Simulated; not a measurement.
# SnBrF2 radical: one molecule under many settings

Aim: run SnBrF2 radical under a spread of inputs, and see what each costs and gives.

Method: the settings change from run to run; program: unnamed code, Gaussian basis.

## (1) The molecule

The geometry comes from an earlier relaxation with PBE0-D4 in a triple-zeta def2 set; it is a stationary point. Sn takes a core potential in def2 sets; no spin-orbit term is included.

SMILES `[F][Sn]([F])[Br]`, 4 atoms, charge 0, spin multiplicity 2.

Atoms are counted from 1 here; the program's logs count them from 0.

Bond lengths: F1–Sn2 1.913 Å, Sn2–F3 1.913 Å, Sn2–Br4 2.481 Å. Angles: F1–Sn2–F3 102.5°, F1–Sn2–Br4 108.5°, F3–Sn2–Br4 108.5°.

## (2) wB97X/def2-TZVPD

Set apart from the defaults: coordinates scaled by 1.25, high accuracy.

The input, in.yaml:

```yaml
crystal:
  periodic: [false, false, false]
  atoms:
    - {symbol: F, position_ang: [-1.050122, -0.618709, 1.924945]}
    - {symbol: Sn, position_ang: [0.350558, 0.544324, 0.374100]}
    - {symbol: F, position_ang: [2.043385, -1.074147, -0.110216]}
    - {symbol: Br, position_ang: [-1.274445, 1.073282, -2.214331]}
basis:
  gaussian: {orbitals: def2-TZVPD}
magnetization: {spin_polarized: true, initial_magnetization: 1}
hamiltonian: {xc: {name: wB97X}}
accuracy: high
output: {forces: true}
```

The run is started by

```bash
dft run in.yaml --threads 4 --pin off --events-out ev --progress --plain --max-ram 10444MiB
```

What it wrote:

```text
Functional definition: wB97X
  name "wB97X"
  cite "Chai & Head-Gordon, J. Chem. Phys. 128, 084106 (2008) doi:10.1063/1.2834918"
  cite "Becke, J. Chem. Phys. 107, 8554 (1997) doi:10.1063/1.475007"
  parameter omega = 0.3/bohr
  parameter cx = 0.157706
  parameter cx1 = 0.726479
  parameter cx2 = 1.04760
  parameter cx3 = -5.70635
  parameter cx4 = 13.2794
  parameter css1 = -4.33879
  parameter css2 = 18.2308
  parameter css3 = -31.7430
  parameter css4 = 17.2901
  parameter cos1 = 2.37031
  parameter cos2 = -11.3995
  parameter cos3 = 6.58405
  parameter cos4 = -3.78132
  # The coefficients of nought are those of the uniform gas.
  exchange = spin_sum(e_x_unif_sr(omega)*poly(b97_u_x, 1 - cx, cx1, cx2, cx3, cx4)) + cx*exact_x_sr(omega)
      + exact_x_lr(omega)
  correlation = spin_sum(e_c_pw_same_spin*poly(b97_u_same, 1, css1, css2, css3, css4))
      + integral(e_c_pw_opposite_spin*poly(b97_u_opposite, 1, cos1, cos2, cos3, cos4))
2994 factors; integrals over basis functions are off by at most 5.9e-8 eV
605 factors; integrals over basis functions are off by at most 1.5e-9 eV
mean field evaluation 1: about -81305.9658 eV, gradient 4.5e1 eV
mean field evaluation 2: about -81264.7805 eV, gradient 1.2e2 eV
mean field evaluation 4: about -81313.9921 eV, gradient 3.6e0 eV
mean field evaluation 8: about -81314.0913 eV, gradient 3.3e-1 eV
mean field evaluation 16: about -81314.1038 eV, gradient 9.0e-2 eV
mean field evaluation 32: about -81314.1129 eV, gradient 3.2e-8 eV
mean field -81314.11286569 eV, -2988.2385311288 hartree, gradient 3.2e-8 eV, S^2 0.771882; 3 other end points of the search recorded, 0 dependent functions left out
the calculation of the forces begins
reference -81314.11286123 eV, -2988.2385309651 hartree; 38, 37 occupied and 155, 156 virtual orbitals, 2994 factors
Total energy: -81314.11286123 eV, -2988.2385309651 hartree
Atom 0 at    -1.050122    -0.618709     1.924945 Å, force     2.085215     1.794770    -2.313420 eV/Å
Atom 1 at     0.350558     0.544324     0.374100 Å, force     0.098676    -4.178287     1.085028 eV/Å
Atom 2 at     2.043385    -1.074147    -0.110216 Å, force    -2.511523     2.471519     0.710687 eV/Å
Atom 3 at    -1.274445     1.073282    -2.214331 Å, force     0.327632    -0.088001     0.517704 eV/Å
Dipole moment:    -0.140903     1.238724    -0.491384 e Å
```

Wall time 97 s (4 threads of AMD EPYC 7B13, shared host); peak memory 2.2 GiB.

Largest force 4.318 eV/Å, dipole 6.44 D, ⟨S²⟩ 0.772.

## (3) BLYP/def2-mTZVP

This run has relativity set to scalar.

The input, in.yaml:

```yaml
crystal:
  periodic: [false, false, false]
  atoms:
    - {symbol: F, position_ang: [-0.840098, -0.494967, 1.539956]}
    - {symbol: Sn, position_ang: [0.280446, 0.435459, 0.299280]}
    - {symbol: F, position_ang: [1.634708, -0.859318, -0.088173]}
    - {symbol: Br, position_ang: [-1.019556, 0.858626, -1.771465]}
basis:
  gaussian: {orbitals: def2-mTZVP}
magnetization: {spin_polarized: true, initial_magnetization: 1}
hamiltonian: {xc: {name: BLYP}, pseudopotentials: {relativity: scalar}}
```

Launched as before.

What it wrote:

```text
Functional definition: BLYP
  name "BLYP"
  cite "Becke, Phys. Rev. A 38, 3098 (1988) doi:10.1103/PhysRevA.38.3098"
  cite "Lee, Yang & Parr, Phys. Rev. B 37, 785 (1988) doi:10.1103/PhysRevB.37.785"
  parameter beta = 0.0042
  parameter a = 0.04918
  parameter b = 0.132
  parameter c = 0.2533
  parameter d = 0.349
  exchange = b88_x(beta = beta)
  correlation = lyp_c(a = a, b = b, c = c, d = d)
1029 factors; their error is unknown
mean field evaluation 1: about -81986.6120 eV, gradient 4.5e1 eV
mean field evaluation 2: about -81893.5804 eV, gradient 1.6e2 eV
mean field evaluation 4: about -81991.4091 eV, gradient 1.6e1 eV
mean field evaluation 8: about -81992.8320 eV, gradient 5.1e-2 eV
mean field evaluation 16: about -81992.8093 eV, gradient 5.7e-5 eV
mean field evaluation 32: about -81992.5298 eV, gradient 5.9e0 eV
mean field -81992.80927065 eV, -3013.1801639743 hartree, gradient 5.4e-5 eV, S^2 0.751263; 4 other end points of the search recorded, 0 dependent functions left out
reference -81992.80958115 eV, -3013.1801753847 hartree; 38, 37 occupied and 72, 73 virtual orbitals, 1029 factors
Total energy: -81992.80958115 eV, -3013.1801753847 hartree
Relativity: scalar
```

It took 3 s on 4 threads of AMD EPYC 7B13, shared host; peak memory 0.25 GiB.

⟨S²⟩ 0.751.

## (4) B3LYP5/def2-SVPD

Options: restricted open-shell orbitals, relativity set to scalar, the search for lower states set to off.

Edit in.yaml of step 3 so:

```diff
@@ -8,4 +8,5 @@
 basis:
-  gaussian: {orbitals: def2-mTZVP}
-magnetization: {spin_polarized: true, initial_magnetization: 1}
-hamiltonian: {xc: {name: BLYP}, pseudopotentials: {relativity: scalar}}
+  gaussian: {orbitals: def2-SVPD}
+magnetization: {spin_polarized: false, initial_magnetization: 1}
+hamiltonian: {xc: {name: B3LYP5}, pseudopotentials: {relativity: scalar}}
+scf: {lower_state_search: off}
```

Same command.

What it wrote:

```text
Functional definition: B3LYP5
  name "B3LYP5"
  cite "Stephens, Devlin, Chabalowski & Frisch, J. Phys. Chem. 98, 11623 (1994) doi:10.1021/j100096a001"
  cite "Becke, Phys. Rev. A 38, 3098 (1988) doi:10.1103/PhysRevA.38.3098"
  cite "Lee, Yang & Parr, Phys. Rev. B 37, 785 (1988) doi:10.1103/PhysRevB.37.785"
  cite "Vosko, Wilk & Nusair, Can. J. Phys. 58, 1200 (1980) doi:10.1139/p80-159"
  parameter a0 = 0.2
  parameter ax = 0.72
  parameter ac = 0.81
  exchange = (1 - a0 - ax)*slater_x + ax*b88_x + a0*exact_x
  correlation = (1 - ac)*vwn5_c + ac*lyp_c
these checks for a lower state are left out or cut short: stability, starts, cluster_reference, orbital_swaps, neighbouring_geometries, increment
1258 factors; integrals over basis functions are off by at most 1.8e-4 eV
mean field evaluation 1: about -81966.7640 eV, gradient 5.5e1 eV
mean field evaluation 2: about -81966.8040 eV, gradient 5.5e1 eV
mean field evaluation 4: about -81971.7299 eV, gradient 1.1e1 eV
mean field evaluation 8: about -81972.2088 eV, gradient 1.6e0 eV
mean field evaluation 16: about -81972.2177 eV, gradient 7.2e-4 eV
mean field -81972.21771405 eV, -3012.4234382267 hartree, gradient 8.8e-6 eV, S^2 0.750000; 0 other end points of the search recorded, 0 dependent functions left out
reference -81972.21795745 eV, -3012.4234471712 hartree; 38, 37 occupied and 81, 82 virtual orbitals, 1258 factors
Total energy: -81972.21795745 eV, -3012.4234471712 hartree
Relativity: scalar
Checks for a lower state left out: stability, starts, cluster_reference, orbital_swaps, neighbouring_geometries, increment
```

It took 1.5 s on 4 threads of AMD EPYC 7B13, shared host; peak memory 0.27 GiB.

## (5) BLYP/def2-SVP

This run has atoms shaken by 0.08 Å, D3(BJ) dispersion, high accuracy.

The input, in.yaml:

```yaml
crystal:
  periodic: [false, false, false]
  atoms:
    - {symbol: F, position_ang: [-0.832863, -0.498305, 1.607764]}
    - {symbol: Sn, position_ang: [0.309232, 0.514792, 0.348061]}
    - {symbol: F, position_ang: [1.574778, -0.861916, -0.132714]}
    - {symbol: Br, position_ang: [-1.067761, 0.884731, -1.689417]}
basis:
  gaussian: {orbitals: def2-SVP}
magnetization: {spin_polarized: true, initial_magnetization: 1}
hamiltonian: {xc: {name: BLYP}, dispersion: d3bj}
accuracy: high
output: {forces: true}
```

The command is unchanged.

What it wrote:

```text
Functional definition: BLYP
  name "BLYP"
  cite "Becke, Phys. Rev. A 38, 3098 (1988) doi:10.1103/PhysRevA.38.3098"
  cite "Lee, Yang & Parr, Phys. Rev. B 37, 785 (1988) doi:10.1103/PhysRevB.37.785"
  parameter beta = 0.0042
  parameter a = 0.04918
  parameter b = 0.132
  parameter c = 0.2533
  parameter d = 0.349
  exchange = b88_x(beta = beta)
  correlation = lyp_c(a = a, b = b, c = c, d = d)
1711 factors; integrals over basis functions are off by at most 6.8e-9 eV
mean field evaluation 1: about -81293.9944 eV, gradient 4.0e1 eV
mean field evaluation 2: about -81201.1505 eV, gradient 1.6e2 eV
mean field evaluation 4: about -81296.9730 eV, gradient 2.6e1 eV
mean field evaluation 8: about -81299.6443 eV, gradient 5.1e-1 eV
mean field evaluation 16: about -81299.6404 eV, gradient 1.5e-4 eV
mean field evaluation 32: about -81299.3785 eV, gradient 5.6e0 eV
mean field -81299.64039193 eV, -2987.7066775278 hartree, gradient 6.4e-8 eV, S^2 0.751285; 2 other end points of the search recorded, 0 dependent functions left out
the calculation of the forces begins
reference -81299.64043952 eV, -2987.7066792768 hartree; 38, 37 occupied and 48, 49 virtual orbitals, 1711 factors
Total energy: -81299.83437075 eV, -2987.7138061180 hartree
Atom 0 at    -0.832863    -0.498305     1.607764 Å, force     0.031309     0.103945     0.055791 eV/Å
Atom 1 at     0.309232     0.514792     0.348061 Å, force    -0.267786     0.304067     0.944378 eV/Å
Atom 2 at     1.574778    -0.861916    -0.132714 Å, force     0.757688    -0.647394    -0.218120 eV/Å
Atom 3 at    -1.067761     0.884731    -1.689417 Å, force    -0.521210     0.239382    -0.782049 eV/Å
Dipole moment:     0.120842     0.562673    -0.001877 e Å
```

It took 3.1 s on 4 threads of AMD EPYC 7B13, shared host; peak memory 0.27 GiB.

Largest force 1.028 eV/Å, dipole 2.76 D, ⟨S²⟩ 0.751.

## (6) wPBEh/def2-SVP

Options: coordinates scaled by 1.05, a grid of angular degree 11.

The input, in.yaml:

```yaml
crystal:
  periodic: [false, false, false]
  atoms:
    - {symbol: F, position_ang: [-0.882103, -0.519715, 1.616954]}
    - {symbol: Sn, position_ang: [0.294469, 0.457232, 0.314244]}
    - {symbol: F, position_ang: [1.716443, -0.902283, -0.092581]}
    - {symbol: Br, position_ang: [-1.070534, 0.901557, -1.860038]}
basis:
  gaussian: {orbitals: def2-SVP, final_grid: {core_spheres: 5, valence_spheres: 4, degree: 11}}
magnetization: {spin_polarized: true, initial_magnetization: 1}
hamiltonian: {xc: {name: wPBEh}}
output: {forces: true}
```

Launched as before.

What it wrote:

```text
Functional definition: wPBEh
  name "wPBEh"
  cite "Heyd, Scuseria & Ernzerhof, J. Chem. Phys. 118, 8207 (2003) doi:10.1063/1.1564060"
  cite "Krukau, Vydrov, Izmaylov & Scuseria, J. Chem. Phys. 125, 224106 (2006) doi:10.1063/1.2404663"
  cite "Heyd & Scuseria, J. Chem. Phys. 120, 7274 (2004) doi:10.1063/1.1668634"
  cite "Ernzerhof & Perdew, J. Chem. Phys. 109, 3313 (1998) doi:10.1063/1.476928"
  cite "Perdew, Burke & Ernzerhof, Phys. Rev. Lett. 77, 3865 (1996) doi:10.1103/PhysRevLett.77.3865"
  parent pbe
  parameter a = 0.25
  parameter omega = 0.11/bohr
  exchange = wpbe_x - a*pbe_x_sr(omega) + a*exact_x_sr(omega)
  correlation = pbe_c
897 factors; integrals over basis functions are off by at most 3.5e-4 eV
63 factors; integrals over basis functions are off by at most 5.4e-7 eV
mean field evaluation 1: about -81282.4039 eV, gradient 3.6e1 eV
mean field evaluation 2: about -81243.5918 eV, gradient 1.1e2 eV
mean field evaluation 4: about -81286.9561 eV, gradient 7.5e0 eV
mean field evaluation 8: about -81287.3291 eV, gradient 1.5e-1 eV
mean field evaluation 16: about -81287.3293 eV, gradient 1.6e-4 eV
mean field -81287.32925886 eV, -2987.2542517324 hartree, gradient 6.2e-5 eV, S^2 0.756288; 0 other end points of the search recorded, 0 dependent functions left out
the calculation of the forces begins
reference -81287.32928560 eV, -2987.2542527152 hartree; 38, 37 occupied and 48, 49 virtual orbitals, 897 factors
Total energy: -81287.32928560 eV, -2987.2542527152 hartree
Atom 0 at    -0.882103    -0.519715     1.616954 Å, force     0.865198     0.582109    -0.875621 eV/Å
Atom 1 at     0.294469     0.457232     0.314244 Å, force    -0.254520    -1.327316    -0.089844 eV/Å
Atom 2 at     1.716443    -0.902283    -0.092581 Å, force    -0.998767     0.856529     0.350646 eV/Å
Atom 3 at    -1.070534     0.901557    -1.860038 Å, force     0.388089    -0.111321     0.614819 eV/Å
Dipole moment:     0.119347     0.630975     0.040208 e Å
```

Run time: 1.2 s. Hardware: 4 threads of AMD EPYC 7B13, shared host; peak memory 0.26 GiB.

Largest force 1.362 eV/Å, dipole 3.09 D, ⟨S²⟩ 0.756.

(Continued in part 2 of 2.)
